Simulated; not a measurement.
# CrClO: magnetic order and moments, part 2 of 2

This session on CrClO sets out to find which magnetic order is lowest.

DFT PBE, scalar-relativistic, plane waves, PAW for the base; runs at other levels say so in their headings and inputs. Earlier steps stand in the parts before.

## 4. Start: antiferromagnetic in the cell, signs +-, with U = 7 eV

Contents of input.yaml:

```yaml
crystal:
  lattice:
    - [3.19007562, 0.0, 0.0]
    - [0.0, 3.86656054, 0.0]
    - [0.0, 0.0, 7.95246044]
  atoms:
    - { symbol: Cr, position: [0.0, 0.0, 0.10604032], spin: 3.0 }
    - { symbol: Cr, position: [0.5, 0.5, 0.89395968], spin: -3.0 }
    - { symbol: Cl, position: [0.0, 0.5, 0.68142194] }
    - { symbol: Cl, position: [0.5, 0.0, 0.31857806] }
    - { symbol: O, position: [0.5, 0.0, 0.9478179] }
    - { symbol: O, position: [0.0, 0.5, 0.0521821] }
basis:
  ecutwfc: 420
kpoints:
  mp_grid: { grid: [8, 8, 4] }
hamiltonian:
  xc: pbe
  hubbard: { sites: [{ species: Cr, l: d, u_eff: 7.0 }] }
scf:
  occupations: { method: gaussian, width: 0.05 }
output:
  forces: true
  stress: true
  eigenvalues: true
  populations: true
magnetization:
  spin_polarized: true
```

The run is started by

```sh
$ dft run input.yaml --threads 1 --pin off --max-ram 2560MiB --backend cpu --events-out ev --progress --plain --runs-dir out
```

Log:

```text
Warning: RAYON_NUM_THREADS=1 ignored (pool sized by the plan → 1); use --threads N
Cr: projections on atomic orbitals take those of the free atom [Ne] 3s2 3p6 3d5 4s1, of charge +0.00 (hamiltonian.pseudopotentials.projection_atoms); the dataset's partial waves leave at most 7.0e-7 of an orbital's norm unspanned inside its sphere
Cl: projections on atomic orbitals take those of the free atom [Ne] 3s2 3p5, of charge +0.00 (hamiltonian.pseudopotentials.projection_atoms); the dataset's partial waves leave at most 2.1e-7 of an orbital's norm unspanned inside its sphere
O: projections on atomic orbitals take those of the free atom [He] 2s2 2p4, of charge +0.00 (hamiltonian.pseudopotentials.projection_atoms); the dataset's partial waves leave at most 1.9e-8 of an orbital's norm unspanned inside its sphere
Engine: dft, aarch64-unknown-linux-gnu
Pseudopotentials: kind: paw
Pseudopotential: Cr, paw, valence charge 14, recommended cutoff 420 eV (normal), Cr.paw
Pseudopotential: Cl, paw, valence charge 7, recommended cutoff 420 eV (normal), Cl.paw
Pseudopotential: O, paw, valence charge 6, recommended cutoff 420 eV (normal), O.paw
Functional definition: PBE
  parameter kappa = 0.804
  parameter beta = 0.06672455060314922
  exchange = pbe_x(kappa = kappa, mu = beta*pi^2/3)
  correlation = pbe_c(beta = beta)
Crystal: 6 atoms, lattice volume = 98.091 Å³
Basis set: ecut = 420 eV, 1949 PW (Γ), exchange–correlation on 48×54×108 points (8 copies of the dense FFT grid, shifted against one another)
Bands: 36, of which v1, the nominal top of the filled ones, is band 27 counted from 1 (26 counted from 0)
Symmetry: 4 space group operations
Space group: Pmm2 (ITA 25), of the structure as read, at distance tolerance 4.6e-5 Å
Magnetic group: BNS 59.408 (UNI 506), of the structure as read, at distance tolerance 4.6e-5 Å
k-points: 75 of 256 (time reversal used)
Non-local potential: Cr, projectors of the file, l = 0: 3, l = 1: 2, l = 2: 3, l = 3: 1
Non-local potential: Cl, projectors of the file, l = 0: 2, l = 1: 2, l = 2: 2
Non-local potential: O, projectors of the file, l = 0: 2, l = 1: 2, l = 2: 1
PAW form: soft (Blöchl's): semilocal exchange-correlation on the pseudo side does not see the compensation charge
PAW one-centre angular grid: Cr, 590 points (default); XC on 64 Gauss nodes
PAW one-centre angular grid: Cl, 110 points (default); XC on 64 Gauss nodes
PAW one-centre angular grid: O, 110 points (default); XC on 64 Gauss nodes
Initial density: superposition of atomic densities (chi_scale 0.1, normalization cell, long waves kept (reshape's long-wave potential 0.72 eV rms))
Starting moments: Σ|m| = 6 μB on 2 of 6 sites
Starting magnetic order: antiferromagnet; an inversion exchanges its spin sublattices: spin-degenerate at every k-point
Initial wavefunctions: pseudopotential atomic-orbital guess
Functional: x = pbe(κ = 0.804, μ = 0.2195149727645171), c = pbe(β = 0.06672455060314922)
SCF iter   1: F=—  HF=-10046.754988 eV  |F-HF|=—  |Δ(HF+E_count)|=         —  Δρ=7.83e-2 (↑7.83e-2 ↓7.83e-2)  dr2=5.09e1  dr2_m=2.01e0  M=0.000 μB ∫|m|=9.345 μB  β_m=1.00  ethr=3.10e-3  ⟨swp⟩=6.3  Hψ=21712  notcnv=0  defer=54
preconditioner: auto → Resta (q_TF=auto, 2.470 Å⁻¹)  ε∞=5.7  [insulator: Δε(μ)=0.087 eV  Ē_g=10.628 eV  σ=0.050 eV  W_gap=0.76  n_scr=22 (ndim 8)  ℏωp=23.1 eV  f_vac=0.118  D(μ)=0.42/eV (n_scr^D=2)  ε∞_Penn≈5.7]
spin=Collinear: Resta preconditioning applied to the charge; magnetization (m = ρ↑ − ρ↓) channel mixes plain (no charge-response kernel on spin).
SCF iter   2: F=—  HF=-10043.289056 eV  |F-HF|=—  |Δ(HF+E_count)|=    3.47e0  Δρ=3.53e-2 (↑3.53e-2 ↓3.53e-2)  dr2=2.15e0  dr2_m=6.85e-1  M=0.000 μB ∫|m|=7.881 μB  β_m=0.30  ethr=3.10e-3  ⟨swp⟩=3.3  Hψ=12760  notcnv=0  defer=268
SCF iter   3: F=—  HF=-10044.452853 eV  |F-HF|=—  |Δ(HF+E_count)|=    1.16e0  Δρ=2.65e-2 (↑2.65e-2 ↓2.65e-2)  dr2=1.00e0  dr2_m=3.91e-1  M=0.000 μB ∫|m|=7.729 μB  β_m=0.30  ethr=3.10e-3  ⟨swp⟩=2.0  Hψ=7758  notcnv=0  defer=264
SCF iter   4: F=—  HF=-10045.167818 eV  |F-HF|=—  |Δ(HF+E_count)|=   7.15e-1  Δρ=1.43e-2 (↑1.43e-2 ↓1.43e-2)  dr2=2.07e-1  dr2_m=1.24e-1  M=0.000 μB ∫|m|=7.763 μB  β_m=1.00  ethr=1.85e-3  ⟨swp⟩=3.0  Hψ=10590  notcnv=0  defer=264
SCF iter   5: F=—  HF=-10045.703247 eV  |F-HF|=—  |Δ(HF+E_count)|=   5.35e-1  Δρ=1.44e-2 (↑1.44e-2 ↓1.44e-2)  dr2=5.35e-1  dr2_m=6.55e-2  M=0.000 μB ∫|m|=7.387 μB  β_m=0.30  ethr=3.83e-4  ⟨swp⟩=3.0  Hψ=12513  notcnv=0  defer=270
SCF iter   6: F=—  HF=-10045.947271 eV  |F-HF|=—  |Δ(HF+E_count)|=   2.44e-1  Δρ=1.11e-2 (↑1.11e-2 ↓1.11e-2)  dr2=3.40e-1  dr2_m=4.17e-2  M=0.000 μB ∫|m|=7.289 μB  β_m=0.30  ethr=3.83e-4  ⟨swp⟩=2.2  Hψ=8662  notcnv=0  defer=270
Mixer restart at iter 6: flushing history
spin-set hold released at iteration 6 (site moments contracting): the magnetisation degrees of freedom join the quasi-Newton model from the next iteration; the mixer history was flushed
SCF iter   7: F=—  HF=-10046.062576 eV  |F-HF|=—  |Δ(HF+E_count)|=   1.15e-1  Δρ=6.02e-3 (↑6.02e-3 ↓6.02e-3)  dr2=8.34e-2  dr2_m=1.96e-2  M=0.000 μB ∫|m|=7.245 μB  β_m=0.53  ethr=3.83e-4  ⟨swp⟩=2.4  Hψ=9656  notcnv=0  defer=272
SCF iter   8: F=—  HF=-10046.247406 eV  |F-HF|=—  |Δ(HF+E_count)|=   1.85e-1  Δρ=5.36e-3 (↑5.36e-3 ↓5.36e-3)  dr2=5.63e-2  dr2_m=1.50e-2  M=0.000 μB ∫|m|=7.030 μB  β_m=0.59  ethr=1.55e-4  ⟨swp⟩=2.6  Hψ=9035  notcnv=0  defer=280
SCF iter   9: F=—  HF=-10046.286958 eV  |F-HF|=—  |Δ(HF+E_count)|=   3.96e-2  Δρ=2.07e-3 (↑2.07e-3 ↓2.07e-3)  dr2=9.61e-4  dr2_m=3.46e-3  M=0.000 μB ∫|m|=6.860 μB  β_m=0.79  ethr=1.04e-4  ⟨swp⟩=2.1  Hψ=9596  notcnv=0  defer=280
SCF iter  10: F=—  HF=-10046.294960 eV  |F-HF|=—  |Δ(HF+E_count)|=   8.00e-3  Δρ=5.06e-4 (↑5.06e-4 ↓5.06e-4)  dr2=5.89e-4  dr2_m=3.98e-5  M=0.000 μB ∫|m|=6.755 μB  β_m=0.78  ethr=1.78e-6  ⟨swp⟩=2.4  Hψ=10875  notcnv=0  defer=284
SCF iter  11: F=—  HF=-10046.294908 eV  |F-HF|=—  |Δ(HF+E_count)|=   5.18e-5  Δρ=2.46e-4 (↑2.45e-4 ↓2.46e-4)  dr2=9.72e-5  dr2_m=2.72e-5  M=0.000 μB ∫|m|=6.746 μB  β_m=0.76  ethr=1.09e-6  ⟨swp⟩=2.0  Hψ=7942  notcnv=0  defer=284
SCF iter  12: F=—  HF=-10046.294935 eV  |F-HF|=—  |Δ(HF+E_count)|=   2.70e-5  Δρ=7.29e-5 (↑7.29e-5 ↓7.23e-5)  dr2=1.68e-6  dr2_m=3.99e-6  M=0.000 μB ∫|m|=6.740 μB  β_m=0.88  ethr=1.80e-7  ⟨swp⟩=2.0  Hψ=8866  notcnv=0  defer=284
SCF iter  13: F=—  HF=-10046.294948 eV  |F-HF|=—  |Δ(HF+E_count)|=   1.22e-5  Δρ=2.32e-5 (↑2.25e-5 ↓2.32e-5)  dr2=1.13e-6  dr2_m=2.79e-7  M=0.000 μB ∫|m|=6.736 μB  β_m=0.94  ethr=3.12e-9  ⟨swp⟩=2.8  Hψ=9719  notcnv=0  defer=284
SCF iter  14: F=—  HF=-10046.294949 eV  |F-HF|=—  |Δ(HF+E_count)|=   1.02e-6  Δρ=9.87e-6 (↑9.72e-6 ↓9.87e-6)  dr2=2.30e-7  dr2_m=2.49e-8  M=0.000 μB ∫|m|=6.736 μB  β_m=0.97  ethr=2.10e-9  ⟨swp⟩=2.0  Hψ=8288  notcnv=0  defer=284
SCF iter  15: F=-10046.294949 eV  HF=-10046.294949 eV  |F-HF|=5.05e-8  |Δ(HF+E_count)|=   5.67e-8  Δρ=4.48e-6 (↑4.48e-6 ↓4.09e-6)  dr2=5.53e-8  dr2_m=2.15e-9  M=0.000 μB ∫|m|=6.736 μB  ethr=1.85e-10  ⟨swp⟩=12.3  Hψ=24473  notcnv=0
SCF 1 converged in 15 iterations: F = -10046.294949 eV  dr2 = 5.53e-8
Symmetry: 2 space group operations
k-points: 90 of 256 (time reversal used)
Initial density: read from a saved state, or passed on in memory by an earlier SCF of this step, an earlier step, the calling program or the single point that the run made first
Starting moments: Σ|m| = 6 μB on 2 of 6 sites; this step starts from the density that it was given
Initial wavefunctions: those read from a saved state, or passed on in memory by an earlier step or the calling program
iter 1 solved again at ethr=1.02e-10 eV; its pass at ethr=1.85e-6 eV (dr2=5.53e-8 eV) is discarded
SCF iter   1: F=—  HF=-10046.294949 eV  |F-HF|=—  |Δ(HF+E_count)|=         —  Δρ=4.48e-6 (↑4.48e-6 ↓4.09e-6)  dr2=5.53e-8  dr2_m=2.15e-9  M=0.000 μB ∫|m|=6.736 μB  ethr=1.02e-10  ⟨swp⟩=1.0  Hψ=29026  notcnv=0
preconditioner: auto → Resta (q_TF=auto, 2.470 Å⁻¹)  ε∞=5.1  [insulator: Δε(μ)=2.753 eV  Ē_g=11.409 eV  σ=0.050 eV  W_gap=1.00  n_scr=22 (ndim 8)  ℏωp=23.1 eV  f_vac=0.160  D(μ)=0.00/eV (n_scr^D=0)  ε∞_Penn≈5.1]
spin=Collinear: Resta preconditioning applied to the charge; magnetization (m = ρ↑ − ρ↓) channel mixes plain (no charge-response kernel on spin).
an SCF along what the orbitals of the run's state read of its open shells (or to have them read: on a GPU, or by another smearing), with 2 of the crystal's symmetry operations given up (90 k-points in place of 75), reached no lower state that the run goes on to. This is no proof of a minimum
WARN: an SCF from ferromagnetic starting moments (-3.03, -3.03, 0.00, 0.00, 0.00, 0.00 Bohr magnetons, atom by atom) was not made, by what the run has read of turns of its moments that order reads lower: the deck asks for what bars it, or types moments that do (magnetization.spin_polarized, in the input reference, names some of the keys), or the run goes by scf.lower_state_search: light, the default, which as a rule tries one only behind a close that has lost an order of both signs, or on which an open d or half-filled 4f shell of a PAW file has lost a moment that was set nearer to Hund's than to what is left; or, under a Hubbard U, one that names an f shell that the input leaves bare beside given moments, or a larger moment for a shell of low spin that is given one. standard, with a start from the atoms, tries one behind each close (in a relaxation, ahead of its steps or at their end). To set out from that order, type those moments (crystal.atoms[].spin; where shells were raised to Hund's moment, beside crystal.symmetry.detect: false) under scf.lower_state_search: light. The bands of the close that named these starting moments, or of the one ahead of a search that led to it (under cold or Methfessel-Paxton smearing those of the Gaussian ahead of it) read a cost of -41.22 meV for the turn to them, carried on from a small turn (-41.22 by the pairs of d shells alone)
SCF converged after 15 iterations
Magnetization: 0.0000 μB (27.0000 up, 27.0000 down)
Absolute magnetization: 6.7450 μB (∫|ρ↑−ρ↓|, with the PAW one-centre terms)
Spin contamination: 3.1213 ħ² per cell (⟨S²⟩ above its minimum at these occupations)
Per-site moments (μB) at R_I (Å): [(2.549453584314919, 0.8168143815388585), (-2.549437059892692, 0.8168143815388584), (0.0644495428355407, 0.9586445678129462), (-0.06445077055782518, 0.9586445678129457), (-0.023689303665869747, 0.8168143815388584), (0.02368335149971048, 0.8168143815388585)]
Free energy (F): -10046.294949 eV
Harris-Foulkes:  -10046.294949 eV  (|F-HF|=5.05e-8)
Internal energy: -10046.294949 eV  (E = F + TS)
E sigma→0 (E₀):  -10046.294949 eV
Fermi energy:    6.666111 eV
--- Per-component energies (eV) ---
  E_band       = -715.775964
  E_kinetic    = 1352.910432
  E_local      = -8266.976830  (includes V_loc(G=0)·N_el)
  E_nonlocal   = 312.926841
  E_hartree    = 3613.756301
  E_xc         = -639.228183
  E_vxc        = -785.909979  (∫ρ·V_xc dr)
  E_hubbard    = 6.911532  (on-site DFT+U / exact-exchange correction)
  E_vhub       = -16.060107  (the Hubbard potential's part of the band-sum identity)
  E_paw        = -4024.656083  (= ΣΔE_a)
  E_vpaw       = -540.185817  (= ΣTr[D̂ρ^β])
  E_aug_tail   = 0.005875  (compensation charges beyond the density's cutoff)
  E_ewald      = -2401.944835
  E_smearing   = -0.000000  (= −TS)
  E_closure    = -0.000000  (closes the sum)
  Σ components = -10046.294949   (vs F -10046.294949, Δ=0.00e0)
--- Forces (eV/Å), atoms counted from 1 ---
  atom   1  Cr    -0.00000000    -0.00000000     0.14072876
  atom   2  Cr     0.00000000     0.00000000    -0.14063186
  atom   3  Cl     0.00000000     0.00000000    -0.53628781
  atom   4  Cl    -0.00000000    -0.00000000     0.53632305
  atom   5  O      0.00000000    -0.00000000    -0.17405644
  atom   6  O     -0.00000000     0.00000000     0.17401618
  max |Σ_I F_I| component: 9.19e-5 eV/Å
--- Stress (GPa, compression-positive) ---
        7.833853      -0.000000      -0.000000
       -0.000000       7.688714       0.000000
       -0.000000       0.000000       6.122662
  P = ⅓ Tr σ = 7.2151 GPa (72.151 kbar)
--- Band table (eV; the first three rows and the last of 150) ---
  k-point 0 ↑: bands = ["-67.4372", "-64.2475", "-38.7470", "-38.7410", "-38.7339", "-35.6633", "-35.6194", "-35.5651", "-12.7712", "-11.2820", "-8.6107", "-8.5414", "-0.8755", "-0.7446", "1.0109", "1.5989", "1.7326", "2.3214", "2.9260", "3.0323", "3.2410", "3.9472", "4.2252", "4.3133", "4.6035", "4.8654", "5.2903", "8.1742", "8.7252", "10.4742", "10.7038", "10.8184", "11.1024", "11.5350", "11.8619", "13.6402"]
  k-point 1 ↑: bands = ["-67.4371", "-64.2475", "-38.7470", "-38.7410", "-38.7339", "-35.6633", "-35.6194", "-35.5651", "-12.7710", "-11.2822", "-8.6742", "-8.4757", "-0.8999", "-0.7452", "1.0109", "1.5993", "1.7673", "2.3278", "2.8780", "3.0248", "3.3945", "3.9110", "4.2642", "4.3472", "4.4341", "4.8294", "5.2873", "8.1628", "8.7291", "10.4884", "10.7452", "10.8224", "11.1024", "11.5363", "12.1707", "13.5434"]
  k-point 2 ↑: bands = ["-67.4371", "-64.2475", "-38.7470", "-38.7410", "-38.7340", "-35.6633", "-35.6194", "-35.5650", "-12.7708", "-11.2825", "-8.7098", "-8.4378", "-0.9235", "-0.7457", "1.0109", "1.5994", "1.8010", "2.3343", "2.8438", "3.0174", "3.5972", "3.8795", "4.2031", "4.3084", "4.3766", "4.7881", "5.2843", "8.1529", "8.7329", "10.5001", "10.7810", "10.8263", "11.1024", "11.5376", "12.8072", "13.0750"]
  k-point 74 ↓: bands = ["-67.4285", "-64.2491", "-38.8006", "-38.7462", "-38.7239", "-35.7316", "-35.6271", "-35.5545", "-11.6691", "-11.5797", "-7.9657", "-7.9401", "-1.7946", "-0.4079", "0.3488", "0.9132", "1.7622", "2.3820", "2.3853", "2.5736", "2.7415", "2.9767", "3.0950", "3.7986", "3.9825", "4.1736", "4.5116", "8.3969", "9.5606", "10.7693", "11.1143", "11.2860", "11.4110", "11.6876", "13.9132", "14.2431"]
Occupation matrices written to <dir>
--- Löwdin populations: 6 sites ---
  site symbol       q [e]    m [muB]
     0     Cr     12.6826     3.0983
     1     Cr     12.6826    -3.0983
     2     Cl      7.3227     0.0763
     3     Cl      7.3227    -0.0763
     4      O      6.8402    -0.0301
     5      O      6.8402     0.0301
  spilling = 0.005723 (of n_electrons = 54.000000)
```

Caution: the run may have ended on a state that is not the lowest.

It took 3.6 min on 1 thread of Arm Neoverse N1, shared host; peak memory 1.1 GiB.

This run gives -1674.3825 eV/atom at zero smearing, pressure 7.22 GPa, largest force 0.536 eV/Å and a gap of 2.75 eV on the mesh. Site moments in spheres: Cr +2.55, Cr -2.55, Cl +0.06, Cl -0.06 μB; cell moment 0.00 μB.

## 5. The magnetic starts in order of energy with U = 7 eV

All runs keep the base geometry. Signs run over the atoms with starting moments. Energies are extrapolated to zero smearing. The moments by site are integrated in spheres around the atoms, sized by the neighbour distance.

| start | ends | energy above the lowest (meV/atom) | site moments (μB) | gap on the mesh (eV) | pressure (GPa) | CPU time |
| --- | --- | --- | --- | --- | --- | --- |
| ferromagnetic | ferromagnetic | 0.00 | Cr +2.58 (×2), Cl -0.07 (×2), O -0.12 (×2) | 2.16 | 7.3 | 2.7 min |
| antiferromagnetic in the cell, signs +- | antiferromagnetic | 7.91 | Cr +2.55, Cr -2.55, Cl +0.06, Cl -0.06 | 2.75 | 7.2 | 3.6 min |

## 6. What came out

What follows sums up all 2 parts.

```
                  quantity                                                                              value
lowest state with U = 7 eV  ferromagnetic; moments Cr +2.58 (×2), Cl -0.07 (×2), O -0.12 (×2) μB; gap 2.16 eV
```

**Reading.** Lowest with U = 7 eV: the ferromagnetic state (site moments Cr +2.58 (×2), Cl -0.07 (×2), O -0.12 (×2) μB); the best antiferromagnetic state lies 7.91 meV/atom higher. Only these starts were tried, so a lower state is not ruled out. The magnetic state reached may not be the lowest one.
